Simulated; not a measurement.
# 2 structures of InHO2: ranking of polymorphs by energy

Which structure of InHO2 is lowest? Wanted for 2 structures of InHO2: a ranking of polymorphs by energy.

Computed with an electronic-structure code through its Python package. Level of theory: DFT r2SCAN, plane waves, PAW.

**1. Starting point**

InHO2 Pnnm: Symmetry: Pnnm, No. 58, orthorhombic system. The conventional cell has a = 4.524 Å, b = 5.281 Å, c = 3.289 Å, α = 90.00°, β = 90.00°, γ = 90.00°. In (site symmetry 2/m) is surrounded by 6 O at 2.19 Å. H (site symmetry 2/m) has 2 O at 1.21 Å as nearest neighbours. Around O (site symmetry m) lie 1 H at 1.21 Å.

InHO2 Pmn2_1: It takes space group Pmn2_1 (No. 31, orthorhombic). Conventional cell: a = 3.270 Å, b = 4.560 Å, c = 5.260 Å, α = 90.00°, β = 90.00°, γ = 90.00°. In (site symmetry m) is surrounded by 6 O at 2.14 to 2.22 Å. H (site symmetry m) is surrounded by 1 O at 1.08 Å. O (site symmetry m) is surrounded by 1 H at 1.08 Å. Only part of the 4 independent sites is listed.

Input file inho2_pnnm.cif:

```cif
data_InHO2
_cell_length_a 4.523933
_cell_length_b 5.280579
_cell_length_c 3.288505
_cell_angle_alpha 90.00000
_cell_angle_beta 90.00000
_cell_angle_gamma 90.00000
_symmetry_space_group_name_H-M 'P 1'
_symmetry_Int_Tables_number 1
loop_
_symmetry_equiv_pos_as_xyz
'x, y, z'
loop_
_atom_site_label
_atom_site_type_symbol
_atom_site_fract_x
_atom_site_fract_y
_atom_site_fract_z
In1 In    0.500000    0.500000    0.500000
In2 In    0.000000    0.000000    0.000000
H3 H    0.500000    0.000000    0.500000
H4 H    0.000000    0.500000    0.000000
O5 O    0.279656    0.869369    0.500000
O6 O    0.720344    0.130631    0.500000
O7 O    0.220344    0.369369    0.000000
O8 O    0.779656    0.630631    0.000000
```

Input file inho2_pmn2_1.extxyz:

```xyz
8
Lattice="3.27 0.0 0.0 0.0 4.56 0.0 0.0 0.0 5.26" Properties=species:S:1:pos:R:3 pbc="T T T"
In    0.00000000    3.35442720    0.00000000
In    1.63500000    1.20557280    2.63000000
H     0.00000000    3.58872000    2.52480000
H     1.63500000    0.97128000    5.15480000
O     0.00000000    4.47792000    1.91464000
O     1.63500000    0.08208000    4.54464000
O     0.00000000    2.38032000    3.35588000
O     1.63500000    2.17968000    0.72588000
```

**2. The code**

Contents of run_polymorphs.py:

```python
from dataclasses import dataclass
import warnings

import dft as az
from ase.io import read
import numpy as np
import spglib


@dataclass(frozen=True)
class Settings:
    functional: str = 'r2SCAN'
    cutoff_ev: int = 620
    kspacing: float = 0.3
    occupations: str = 'fixed'


cfg = Settings()


def run_phase(name, crystal):
    calc = crystal.calculation()
    calc = calc.functional(cfg.functional).basis(cfg.cutoff_ev)
    calc = calc.kpoints(spacing=cfg.kspacing).occupations(cfg.occupations)
    calc = calc.stress().band_table()
    calc = calc.relax(force_tolerance=0.02, cell=True)
    return calc.run()


def space_group(outcome):
    sites = outcome.report['lattice']['sites']
    kinds = sorted({site['symbol'] for site in sites})
    cell = (outcome.lattice.cell_ang, [site['position_frac'] for site in sites], [kinds.index(site['symbol']) for site in sites])
    return spglib.get_spacegroup(cell, symprec=0.01)


def pressure_gpa(outcome):
    return float(np.trace(outcome.report['stress_gpa']) / 3)

warnings.simplefilter('ignore', az.DeckWarning)

phases = {}
atoms = read('inho2_pnnm.cif')
pnnm = az.Crystal.from_ase(atoms)
phases['Pnnm'] = pnnm
pmn2_1 = az.Crystal.from_extxyz('inho2_pmn2_1.extxyz')
phases['Pmn2_1'] = pmn2_1

done = {}
for name, crystal in phases.items():
    try:
        done[name] = run_phase(name, crystal)
    except az.NonConvergedError as error:
        print(name, 'did not converge:', str(error)[:120])

energy = {name: o.report['free_energy_ev'] / len(o.lattice.sites) for name, o in done.items()}
lowest = min(energy.values())
rows = [(name, len(o.lattice.sites), 1000 * (energy[name] - lowest), space_group(o), pressure_gpa(o)) for name, o in done.items()]
rows.sort(key=lambda row: row[2])
print('     phase       atoms  dE (meV/atom)  space group     P (GPa)')
for row in rows:
    print(f'{str(row[0]):>10}  {row[1]:10d}  {row[2]:13.1f}  {str(row[3]):>11}  {row[4]:10.2f}')
print('order:', ' < '.join(row[0] for row in rows))
```

**3. Launch**

Run with:

```
$ python run_polymorphs.py
```

The program printed:

```text
     phase       atoms  dE (meV/atom)  space group     P (GPa)
    Pmn2_1           8            0.0  Pmn2_1 (31)        0.02
      Pnnm           8           16.8    Pnnm (58)        0.00
order: Pmn2_1 < Pnnm
```

Run time: 6 min. Hardware: 1 thread of Arm Neoverse V1, shared host; peak memory 0.77 GiB.

**4. Run by run**

The 2 runs, in the order started:

```
run  space group at the end  energy from run 2 (meV/atom)  final volume (Å³/atom)  pressure (GPa)  gap on the mesh (eV)  SCF cycles in all  CPU time (s)
  1                    Pnnm                         16.84                    9.78            0.00                  2.68                 18            72
  2                  Pmn2_1                          0.00                   10.03            0.02                  2.55                 47           290
```

**5. The relaxation of run 1, step by step**

The steps of the relaxation:

```csv
step,E - E(step 1) (eV/cell),largest force component (eV/Å),pressure (GPa),volume (Å³)
1,0.0000,0.0124,-0.63,78.56
2,-0.0007,0.0145,0.03,78.26
3,-0.0007,0.0045,0.00,78.28
4,-0.0006,0.0045,0.00,78.28
```

Step 1 is the start. Step 4 repeats the geometry before it on a plane-wave basis chosen anew for that cell, so its energy need not be comparable with the rows above.

|  | before | after | change |
| --- | --- | --- | --- |
| a (Å) | 4.524 | 4.519 | -0.1 % |
| b (Å) | 5.281 | 5.272 | -0.2 % |
| c (Å) | 3.289 | 3.286 | -0.1 % |
| volume (Å³/atom) | 9.82 | 9.78 | -0.4 % |
| shortest distance (Å) | 1.212 | 1.211 | -0.1 % |
| space group (0.01 Å) | Pnnm | Pnnm | same |

Forces and stress were held to the start's 8 operations: a distortion of lower symmetry was not tested.

**6. The relaxation of run 2, step by step**

Relaxation path:

```csv
step,E - E(step 1) (eV/cell),largest force component (eV/Å),pressure (GPa),volume (Å³)
1,0.0000,0.8511,1.34,78.43
2,-0.0371,0.3418,-0.71,79.58
3,-0.0462,0.1997,-0.19,79.56
4,-0.0583,0.2237,0.09,79.81
5,-0.0629,0.1817,0.36,80.33
6,-0.0650,0.0089,-0.03,80.29
7,-0.0650,0.0030,0.01,80.27
8,-0.0660,0.0030,0.02,80.27
```

Step 1 is the start. Step 8 repeats the geometry before it on a plane-wave basis chosen anew for that cell, so its energy need not be comparable with the rows above.

|  | before | after | change |
| --- | --- | --- | --- |
| a (Å) | 3.270 | 3.294 | +0.7 % |
| b (Å) | 4.560 | 4.603 | +0.9 % |
| c (Å) | 5.260 | 5.294 | +0.7 % |
| volume (Å³/atom) | 9.80 | 10.03 | +2.3 % |
| shortest distance (Å) | 1.078 | 1.019 | -5.5 % |
| space group (0.01 Å) | Pmn2_1 | Pmn2_1 | same |

Forces and stress were held to the start's 4 operations: a distortion of lower symmetry was not tested.

**7. Outcome**

```
                                                  quantity                                                                      value
                                             runs compared                                                                          2
                                                    lowest                                                             run 2 (Pmn2_1)
                                          next above it by                                                              16.8 meV/atom
                          moves of the relaxation of run 1                                                                          2
energy gained in run 1 (ahead of the last change of basis)                                                               0.1 meV/atom
                     last largest force component of run 1                                                                0.0045 eV/Å
                        relaxed conventional cell of run 1  a = 4.519 Å, b = 5.272 Å, c = 3.286 Å, α = 90.00°, β = 90.00°, γ = 90.00°
                           space group at the end of run 1                                                                       Pnnm
                          moves of the relaxation of run 2                                                                          6
energy gained in run 2 (ahead of the last change of basis)                                                               8.1 meV/atom
                     last largest force component of run 2                                                                0.0030 eV/Å
                        relaxed conventional cell of run 2  a = 3.294 Å, b = 4.603 Å, c = 5.294 Å, α = 90.00°, β = 90.00°, γ = 90.00°
                           space group at the end of run 2                                                                     Pmn2_1
```

**Reading.** By space group at the end of each run: Pmn2_1 (+0 meV an atom, 10.0 Å³) and Pnnm (+17 meV an atom, 9.8 Å³). In run 1, over 2 moves the cell shrank by 0.4 % in volume, and the space group stayed Pnnm. In run 2, over 6 moves the cell grew by 2.3 % in volume, and the space group stayed Pmn2_1. What to keep in mind:
- Pressure is positive in compression.
- The ranking holds among these structures alone, at zero temperature; the ground state may be another structure. Differences under 10 to 15 meV an atom lie within the error of mesh and functional. Whether this is the phase that is stable at ambient conditions was not tested.
